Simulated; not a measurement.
**HfO₂: one atom moved over a plane**

How does the energy of HfO₂ (P4_2/mnm, No. 136; 6 atoms in the cell) change over two coordinates at once? A grid of runs gives the map.

Program: an electronic-structure code. Level of theory: DFT PBEsol, scalar-relativistic, plane waves, PAW. These are calculated values, not measurements.

6 further runs of the same task are left out: 6 set aside as unsound or not needed. Runs told in other sessions of the task aren't counted.

## (1) The structure to begin with

The structure is tetragonal, space group P4_2/mnm (No. 136). Conventional cell: a = 4.814 Å, b = 4.814 Å, c = 3.205 Å, α = 90.00°, β = 90.00°, γ = 90.00°. Around Hf (site symmetry mmm) lie 6 O at 2.08 Å. O (site symmetry m2m) has 3 Hf at 2.08 Å in its first shell of neighbours.

Coordinates:

```cif
data_structure
_symmetry_space_group_name_H-M 'P 1'
_symmetry_Int_Tables_number 1
_cell_length_a 4.8135
_cell_length_b 4.8135
_cell_length_c 3.2054
_cell_angle_alpha 90.000
_cell_angle_beta 90.000
_cell_angle_gamma 90.000
_cell_volume 74.27
loop_
_atom_site_label
_atom_site_type_symbol
_atom_site_fract_x
_atom_site_fract_y
_atom_site_fract_z
_atom_site_occupancy
Hf1 Hf 0.00000 0.00000 0.00000 1
Hf2 Hf 0.50000 0.50000 0.50000 1
O1 O 0.19496 0.80504 0.50000 1
O2 O 0.30504 0.30504 0.00000 1
O3 O 0.69496 0.69496 0.00000 1
O4 O 0.80504 0.19496 0.50000 1
```

The structure comes from the Materials Project (structure only).

## (2) Probe: one point at the start

input.yaml

```yaml
crystal:
  lattice:
    - [4.81353299, 0.0, 0.0]
    - [0.0, 4.81353299, 0.0]
    - [0.0, 0.0, 3.20541541]
  atoms:
    - { symbol: Hf, position: [0.0, 0.0, 0.0] }
    - { symbol: Hf, position: [0.5, 0.5, 0.5] }
    - { symbol: O, position: [0.19495512, 0.80504488, 0.5] }
    - { symbol: O, position: [0.30504488, 0.30504488, 0.0] }
    - { symbol: O, position: [0.69495512, 0.69495512, 0.0] }
    - { symbol: O, position: [0.80504488, 0.19495512, 0.5] }
basis:
  ecutwfc: 420
kpoints:
  mp_grid: { grid: [4, 4, 6] }
hamiltonian:
  xc: pbesol
  pseudopotentials: { kind: paw, paw: { folder: soft_1 } }
scf:
  occupations: { method: gaussian, width: 0.1 }
output:
  forces: true
  stress: true
  eigenvalues: true
```

Launch:

```
> dft run input.yaml --threads 2 --pin off --max-ram 4096MiB --backend cpu --events-out ev --progress --plain --runs-dir out
```

The log of the run, shortened:

```text
[...]
SCF converged after 10 iterations
Free energy (F): -33451.779796 eV
[...]
E sigma→0 (E₀):  -33451.779796 eV
Fermi energy:    13.399668 eV
[...]
--- Forces (eV/Å), atoms counted from 1 ---
  atom   1  Hf     0.00000000    -0.00000000     0.00000000
  atom   2  Hf     0.00000000     0.00000000     0.00000000
  atom   3  O      0.01228128    -0.01228128     0.00000000
  atom   4  O     -0.01228128    -0.01228128     0.00000000
  atom   5  O      0.01228128     0.01228128     0.00000000
  atom   6  O     -0.01228128     0.01228128     0.00000000
[...]
--- Stress (GPa, compression-positive) ---
        1.959518       0.000000       0.000000
        0.000000       1.959518       0.000000
        0.000000       0.000000       1.889799
  P = ⅓ Tr σ = 1.9363 GPa (19.363 kbar)
--- Band table (eV; the first three rows and the last of 24) ---
[...]
```

Run time: 2.7 s. Hardware: 2 threads of Intel Xeon Platinum 8488C (Sapphire Rapids), shared host; peak memory 0.44 GiB.

From the probe: pressure 1.9 GPa, largest force 0.02 eV/Å, gap on this mesh 3.93 eV. The gap decides the next run's mesh: 6×6×8 points and a smearing of 0.02 eV.

(Continued in part 2 of 4.)
